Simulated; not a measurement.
Crystal: CS2.

```
CELL_PARAMETERS angstrom
3.64579 -2.99431 0.00000
3.64579 2.99431 0.00000
0.00000 0.00000 9.85126
ATOMIC_POSITIONS crystal
S 0.18152 0.81848 0.88687
S 0.31848 0.68152 0.38687
S 0.68152 0.31848 0.61313
S 0.81848 0.18152 0.11313
C 0.50000 0.50000 0.50000
C 0.00000 0.00000 0.00000
```

The cell comes from a database or a generator and needn't be the stable form of this composition.

| Quantity | Value |
| --- | --- |
| Program | unnamed code |
| Task | relaxation of cell and atoms |
| Functional | LDA |
| Potentials or basis | built-in PAW |
| Cutoff | 420 eV (not typed: the program's choice for these potentials) |
| k mesh | 6 × 6 × 3 |
| Occupations | fermi-dirac, width 0.05 eV |
| Spin | no spin polarisation |

At the start: volume 35.85 Å³/atom.

**Question.** Where does the relaxation end?

**Answer.** It ends after 18 steps and the volume is 21.90 Å³/atom (-38.9 %); space group Cmce (No. 64, to 0.05 Å).

The path:
```
step  energy change (eV)  largest force (eV/Å)  volume (Å³)
   1              0.0000                0.2214       215.09
   2             -0.1070                0.0162       196.68
   3             -0.2247                0.0960       178.16
   4             -0.3723                0.3431       154.45
   5             -0.4612                0.0971       136.72
   6             -0.4722                0.0135       134.01
   7             -0.4745                0.0360       132.57
   8             -0.4756                0.0124       131.70
   9             -0.4761                0.0026       132.34
  10             -0.4760                0.1425       132.75
  11             -0.4765                0.0414       132.88
  12             -0.4769                0.0038       132.64
  13             -0.4770                0.0138       132.62
  14             -0.4770                0.0037       132.52
  15             -0.4664                0.0025       132.52
  16             -0.4673                0.0057       131.65
  17             -0.4675                0.0037       131.38
  18             -0.4667                0.0038       131.38
```

Final structure:
```xyz
6
Lattice="2.8371 -2.5969 0.0000 2.8371 2.5969 0.0000 0.0000 0.0000 8.9161" Properties=species:S:1:pos:R:3 pbc="T T T"
S     2.8371    1.5727    7.7487
S     2.8371    1.0242    3.2906
S     2.8371   -1.0242    5.6255
S     2.8371   -1.5727    1.1674
C     2.8371    0.0000    4.4581
C     0.0000    0.0000    0.0000
```

Caveat: the volume moved by over 15 %; the plane-wave basis is chosen anew once the cell has moved, so the energies of steps on either side of that aren't comparable; the PAW data sets come from PBE, with cores solved anew for the run's functional, which leaves a small shift of forces and pressure.

Run time: a run of the LDA cell relaxation behind this (6 atoms in its input) took 85 s (wall time) on 2 threads of Intel Xeon at 2.7 GHz, with a peak memory of 0.5 GiB. Command: `dft run input.yaml --threads 2 --pin off --max-ram 5632MiB --backend cpu --events-out ev --progress --plain --runs-dir out`. The host was shared, so the time is rough. The program was a development build.
